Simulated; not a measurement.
# LiHF2: single points about a listed cell, part 2 of 2

A set of self-consistent runs on LiHF2 under moves of single atoms, random distortions, further strains and shifts, distortions that keep the symmetry, to map its energy surface near the listed cell.

DFT PBEsol, scalar-relativistic, plane waves, PAW.

## 6. One atom moved

The change: atom 1 (Li) moved by 0.05 Å.

Contents of input.yaml:

```yaml
crystal:
  lattice:
    - [2.547496, -1.534899, 0.0]
    - [2.547496, 1.534899, 0.0]
    - [-2.526944, 0.0, 4.20152]
  atoms:
    - { symbol: Li, position: [0.0115474998, -0.0164543426, 0.0003046516] }
    - { symbol: H, position: [0.0, 0.0, 0.5] }
    - { symbol: F, position: [0.209803, 0.209803, 0.750702] }
    - { symbol: F, position: [0.790197, 0.790197, 0.249298] }
basis:
  ecutwfc: 420
kpoints:
  mp_grid: { grid: [10, 10, 6] }
hamiltonian:
  xc: pbesol
scf:
  occupations: { method: gaussian, width: 0.02 }
output:
  forces: true
  stress: true
  eigenvalues: true
```

The log of the run, cut to the lines that bear on the results:

```text
Warning: RAYON_NUM_THREADS=1 ignored (pool sized by the plan → 1); use --threads N
[...]
Pseudopotentials: kind: paw
Pseudopotential: Li, paw, valence charge 3, recommended cutoff 420 eV (normal), Li.paw
Pseudopotential: H, paw, valence charge 1, recommended cutoff 420 eV (normal), H.paw
Pseudopotential: F, paw, valence charge 7, recommended cutoff 420 eV (normal), F.paw
Functional definition: PBEsol
[...]
Crystal: 4 atoms, lattice volume = 32.857 Å³
Basis set: ecut = 420 eV, 637 PW (Γ), exchange–correlation on 40×40×72 points (8 copies of the dense FFT grid, shifted against one another)
Bands: 13, of which v1, the nominal top of the filled ones, is band 9 counted from 1 (8 counted from 0)
Symmetry: 1 space group operations
Space group: P1 (ITA 1), of the structure as read, at distance tolerance 3.2e-5 Å
k-points: 304 of 600 (time reversal used)
[...]
SCF iter   6: F=-1823.296774 eV  HF=-1823.296774 eV  |F-HF|=1.70e-8  |Δ(HF+E_count)|=   3.18e-7  Δρ=9.96e-6  dr2=2.04e-8  ethr=5.08e-10  ⟨swp⟩=2.6  Hψ=14532  notcnv=0
[...]
SCF converged after 6 iterations
Free energy (F): -1823.296774 eV
[...]
E sigma→0 (E₀):  -1823.296774 eV
Fermi energy:    3.200801 eV
[...]
--- Forces (eV/Å), atoms counted from 1 ---
  atom   1  Li     0.02698888     0.05966468    -0.01242339
  atom   2  H     -0.00261463     0.01218993     0.00880543
  atom   3  F     -0.06224589    -0.03759343     0.10660454
  atom   4  F      0.03785950    -0.03426305    -0.10306720
[...]
--- Stress (GPa, compression-positive) ---
        0.065721       0.006930      -1.772973
        0.006929      -1.167527       0.019176
       -1.772971       0.019176       2.143651
  P = ⅓ Tr σ = 0.3473 GPa (3.473 kbar)
--- Band table (eV; the first three rows and the last of 304) ---
  k-point 0: bands = ["-40.9093", "-21.8506", "-20.3093", "-6.4042", "-1.3629", "-1.3098", "-1.2425", "-1.1991", "-1.0830", "7.3895", "11.7218", "16.5961", "17.9141"]
[...]
```

It took 10 s on 1 thread of an x86-64 CPU, shared host; peak memory 0.46 GiB.

## 7. A distortion that keeps the symmetry

What differs from the listed cell: strain xx, yy, zz, yz, xz, xy = -0.3, -3.3, -0.8, +0.0, -6.0, +0.0 %; atoms moved by 0.03 Å root mean square, at most 0.04 Å.

Contents of input.yaml:

```yaml
crystal:
  lattice:
    - [2.5389618884, -1.4846157088, -0.15284976]
    - [2.5389618884, 1.4846157088, -0.15284976]
    - [-2.7705699376, 0.0, 4.3193984344]
  atoms:
    - { symbol: Li, position: [0.0, 0.0, 0.0] }
    - { symbol: H, position: [0.0, 0.0, 0.5] }
    - { symbol: F, position: [0.2099391098, 0.2099391098, 0.7421223815] }
    - { symbol: F, position: [0.7900608902, 0.7900608902, 0.2578776185] }
basis:
  ecutwfc: 420
kpoints:
  mp_grid: { grid: [10, 10, 6] }
hamiltonian:
  xc: pbesol
scf:
  occupations: { method: gaussian, width: 0.02 }
output:
  forces: true
  stress: true
  eigenvalues: true
  populations: true
```

The log of the run, cut to the lines that bear on the results:

```text
Warning: RAYON_NUM_THREADS=1 ignored (pool sized by the plan → 1); use --threads N
[...]
Pseudopotentials: kind: paw
Pseudopotential: Li, paw, valence charge 3, recommended cutoff 420 eV (normal), Li.paw
Pseudopotential: H, paw, valence charge 1, recommended cutoff 420 eV (normal), H.paw
Pseudopotential: F, paw, valence charge 7, recommended cutoff 420 eV (normal), F.paw
Functional definition: PBEsol
[...]
Crystal: 4 atoms, lattice volume = 31.306 Å³
Basis set: ecut = 420 eV, 601 PW (Γ), exchange–correlation on 40×40×72 points (8 copies of the dense FFT grid, shifted against one another)
Bands: 13, of which v1, the nominal top of the filled ones, is band 9 counted from 1 (8 counted from 0)
Symmetry: 4 space group operations
Space group: C2/m (ITA 12), of the structure as read, at distance tolerance 3.2e-5 Å
k-points: 172 of 600
[...]
SCF converged after 6 iterations
Free energy (F): -1823.065052 eV
[...]
E sigma→0 (E₀):  -1823.065052 eV
Fermi energy:    3.843824 eV
[...]
--- Forces (eV/Å), atoms counted from 1 ---
  atom   1  Li     0.00000000     0.00000000     0.00000000
  atom   2  H      0.00000000     0.00000000     0.00000000
  atom   3  F      0.85975345    -0.00000000     2.82990458
  atom   4  F     -0.85975345     0.00000000    -2.82990458
[...]
--- Stress (GPa, compression-positive) ---
        6.037832      -0.000000      12.712405
       -0.000000       0.726511      -0.000000
       12.712406      -0.000000      29.852421
  P = ⅓ Tr σ = 12.2056 GPa (122.056 kbar)
--- Band table (eV; the first three rows and the last of 172) ---
  k-point 0: bands = ["-40.5068", "-22.1002", "-19.9846", "-6.6992", "-1.2498", "-0.9515", "-0.8588", "-0.7111", "-0.5176", "8.2053", "12.5349", "16.9905", "19.3071"]
[...]
--- Löwdin populations: 4 sites ---
  site symbol       q [e]
     0     Li      2.2209
     1      H      0.5562
     2      F      7.5612
     3      F      7.5612
  spilling = 0.005578 (of n_electrons = 18.000000)
```

It took 5.1 s on 1 thread of an x86-64 CPU, shared host; peak memory 0.36 GiB.

Site by site:

```
atom  Löwdin electrons
 Li1              2.22
  H2              0.56
  F3              7.56
  F4              7.56
```

## 8. A distortion that keeps the symmetry

What differs from the listed cell: strain xx, yy, zz, yz, xz, xy = -1.4, +3.0, +5.3, +0.0, -4.0, +0.0 %; atoms moved by 0.15 Å root mean square, at most 0.21 Å.

Contents of input.yaml:

```yaml
crystal:
  lattice:
    - [2.511194182, -1.5813143458, -0.10189984]
    - [2.511194182, 1.5813143458, -0.10189984]
    - [-2.658995848, 0.0, 4.5260766088]
  atoms:
    - { symbol: Li, position: [0.0, 0.0, 0.0] }
    - { symbol: H, position: [0.0, 0.0, 0.5] }
    - { symbol: F, position: [0.2428836443, 0.2428836443, 0.7367311733] }
    - { symbol: F, position: [0.7571163557, 0.7571163557, 0.2632688267] }
basis:
  ecutwfc: 420
kpoints:
  mp_grid: { grid: [10, 10, 6] }
hamiltonian:
  xc: pbesol
scf:
  occupations: { method: gaussian, width: 0.02 }
output:
  forces: true
  stress: true
  eigenvalues: true
```

The log of the run, cut to the lines that bear on the results:

```text
Warning: RAYON_NUM_THREADS=1 ignored (pool sized by the plan → 1); use --threads N
[...]
Pseudopotentials: kind: paw
Pseudopotential: Li, paw, valence charge 3, recommended cutoff 420 eV (normal), Li.paw
Pseudopotential: H, paw, valence charge 1, recommended cutoff 420 eV (normal), H.paw
Pseudopotential: F, paw, valence charge 7, recommended cutoff 420 eV (normal), F.paw
Functional definition: PBEsol
[...]
Crystal: 4 atoms, lattice volume = 35.089 Å³
Basis set: ecut = 420 eV, 667 PW (Γ), exchange–correlation on 40×40×72 points (8 copies of the dense FFT grid, shifted against one another)
Bands: 13, of which v1, the nominal top of the filled ones, is band 9 counted from 1 (8 counted from 0)
Symmetry: 4 space group operations
Space group: C2/m (ITA 12), of the structure as read, at distance tolerance 3.3e-5 Å
k-points: 172 of 600
[...]
SCF iter   1: F=—  HF=-1823.118955 eV  |F-HF|=—  |Δ(HF+E_count)|=         —  Δρ=1.18e-2  dr2=2.83e-2  ethr=1.77e-3  ⟨swp⟩=6.0  Hψ=11282  notcnv=0
[...]
SCF iter   6: F=-1823.110477 eV  HF=-1823.110477 eV  |F-HF|=2.49e-9  |Δ(HF+E_count)|=   1.79e-7  Δρ=3.26e-6  dr2=1.35e-9  ethr=3.03e-10  ⟨swp⟩=2.2  Hψ=7154  notcnv=0
[...]
SCF converged after 6 iterations
Free energy (F): -1823.110477 eV
[...]
E sigma→0 (E₀):  -1823.110477 eV
Fermi energy:    2.560334 eV
[...]
--- Forces (eV/Å), atoms counted from 1 ---
  atom   1  Li     0.00000000     0.00000000     0.00000000
  atom   2  H      0.00000000     0.00000000     0.00000000
  atom   3  F     -0.74396848     0.00000000    -0.31657219
  atom   4  F      0.74396848     0.00000000     0.31657219
[...]
--- Stress (GPa, compression-positive) ---
       -2.854380       0.000000      -3.309948
        0.000000      -4.166387      -0.000000
       -3.309948      -0.000000      -9.754134
  P = ⅓ Tr σ = -5.5916 GPa (-55.916 kbar)
--- Band table (eV; the first three rows and the last of 172) ---
  k-point 0: bands = ["-41.7754", "-21.8952", "-20.6149", "-6.4088", "-1.7997", "-1.5563", "-1.4942", "-1.4821", "-1.3525", "6.4559", "10.9407", "14.3696", "16.6106"]
[...]
```

It took 5.1 s on 1 thread of an x86-64 CPU, shared host; peak memory 0.38 GiB.

## 9. A change within a subgroup

What differs from the listed cell: strain xx, yy, zz, yz, xz, xy = +0.0, -1.9, -0.7, +0.0, -0.7, +0.0 %; atoms moved by 0.25 Å root mean square, at most 0.37 Å.

Contents of input.yaml:

```yaml
crystal:
  lattice:
    - [2.5464005767, -1.5059047579, -0.0173993977]
    - [2.5464005767, 1.5059047579, -0.0173993977]
    - [-2.5545537957, 0.0, 4.1879398707]
  atoms:
    - { symbol: Li, position: [-0.0311847979, -0.0311847979, -0.011650787] }
    - { symbol: H, position: [-0.0168930436, -0.0168930436, 0.4809781762] }
    - { symbol: F, position: [0.1960136343, 0.1960136343, 0.8009104647] }
    - { symbol: F, position: [0.8520642072, 0.8520642072, 0.2297621461] }
basis:
  ecutwfc: 420
kpoints:
  mp_grid: { grid: [10, 10, 6] }
hamiltonian:
  xc: pbesol
scf:
  occupations: { method: gaussian, width: 0.02 }
output:
  forces: true
  stress: true
  eigenvalues: true
```

The log of the run, cut to the lines that bear on the results:

```text
Warning: RAYON_NUM_THREADS=1 ignored (pool sized by the plan → 1); use --threads N
[...]
Pseudopotentials: kind: paw
Pseudopotential: Li, paw, valence charge 3, recommended cutoff 420 eV (normal), Li.paw
Pseudopotential: H, paw, valence charge 1, recommended cutoff 420 eV (normal), H.paw
Pseudopotential: F, paw, valence charge 7, recommended cutoff 420 eV (normal), F.paw
Functional definition: PBEsol
[...]
Crystal: 4 atoms, lattice volume = 31.985 Å³
Basis set: ecut = 420 eV, 617 PW (Γ), exchange–correlation on 40×40×72 points (8 copies of the dense FFT grid, shifted against one another)
Bands: 13, of which v1, the nominal top of the filled ones, is band 9 counted from 1 (8 counted from 0)
Symmetry: 2 space group operations
Space group: Cm (ITA 8), of the structure as read, at distance tolerance 3.2e-5 Å
k-points: 172 of 600 (time reversal used)
[...]
SCF iter   6: F=-1822.687941 eV  HF=-1822.687940 eV  |F-HF|=2.63e-7  |Δ(HF+E_count)|=   2.02e-6  Δρ=2.81e-5  dr2=7.61e-8  ethr=5.56e-10  ⟨swp⟩=3.1  Hψ=9100  notcnv=0
[...]
SCF converged after 6 iterations
Free energy (F): -1822.687941 eV
[...]
E sigma→0 (E₀):  -1822.687941 eV
Fermi energy:    3.476862 eV
[...]
--- Forces (eV/Å), atoms counted from 1 ---
  atom   1  Li     1.46763451     0.00000000    -1.42704150
  atom   2  H      0.48432861    -0.00000000     0.45647630
  atom   3  F      0.13106144     0.00000000    -1.99760335
  atom   4  F     -2.08297964    -0.00000000     2.96819841
[...]
--- Stress (GPa, compression-positive) ---
       12.581241       0.000000     -13.557506
        0.000000       6.316718      -0.000000
      -13.557523      -0.000000      11.401240
  P = ⅓ Tr σ = 10.0997 GPa (100.997 kbar)
--- Band table (eV; the first three rows and the last of 172) ---
  k-point 0: bands = ["-40.0900", "-22.1469", "-19.7711", "-6.5869", "-1.9826", "-1.7289", "-0.7603", "-0.5464", "-0.4886", "7.2219", "12.6040", "15.9360", "18.5491"]
[...]
```

Run time: 4.9 s. Hardware: 1 thread of an x86-64 CPU, shared host; peak memory 0.4 GiB.

## 10. All points side by side

What follows sums up all 2 parts.

| step | case | energy (meV/atom) | pressure (GPa) | largest force (eV/Å) | gap on the mesh (eV) |
| --- | --- | --- | --- | --- | --- |
| 2 | a change within the space group | +0.0 | -2.1 | 1.18 | 7.59 |
| 3 | a random distortion, cell strained | +19.3 | 10.2 | 0.91 | 8.74 |
| 4 | a distortion of lower symmetry | -2.6 | 3.5 | 0.79 | 8.45 |
| 5 | a change within the space group | +410.4 | 30.0 | 10.86 | 7.85 |
| 6 | one atom moved | -35.2 | 0.3 | 0.13 | 8.38 |
| 7 | a distortion that keeps the symmetry | +22.7 | 12.2 | 2.96 | 8.72 |
| 8 | a distortion that keeps the symmetry | +11.4 | -5.6 | 0.81 | 7.79 |
| 9 | a change within a subgroup | +117.0 | 10.1 | 3.63 | 7.49 |

Energies are counted from step 2, with the smearing taken to zero. 

Among the distorted cells of the listed formula and level the largest force, 10.86 eV/Å, comes in step 5, shared by 2 atoms. Among the distorted cells of the listed formula and level the gap runs from 7.49 eV to 8.74 eV.

These are semilocal Kohn-Sham gaps, which aren't the measured quantity. Such gaps usually fall short of the measured ones.
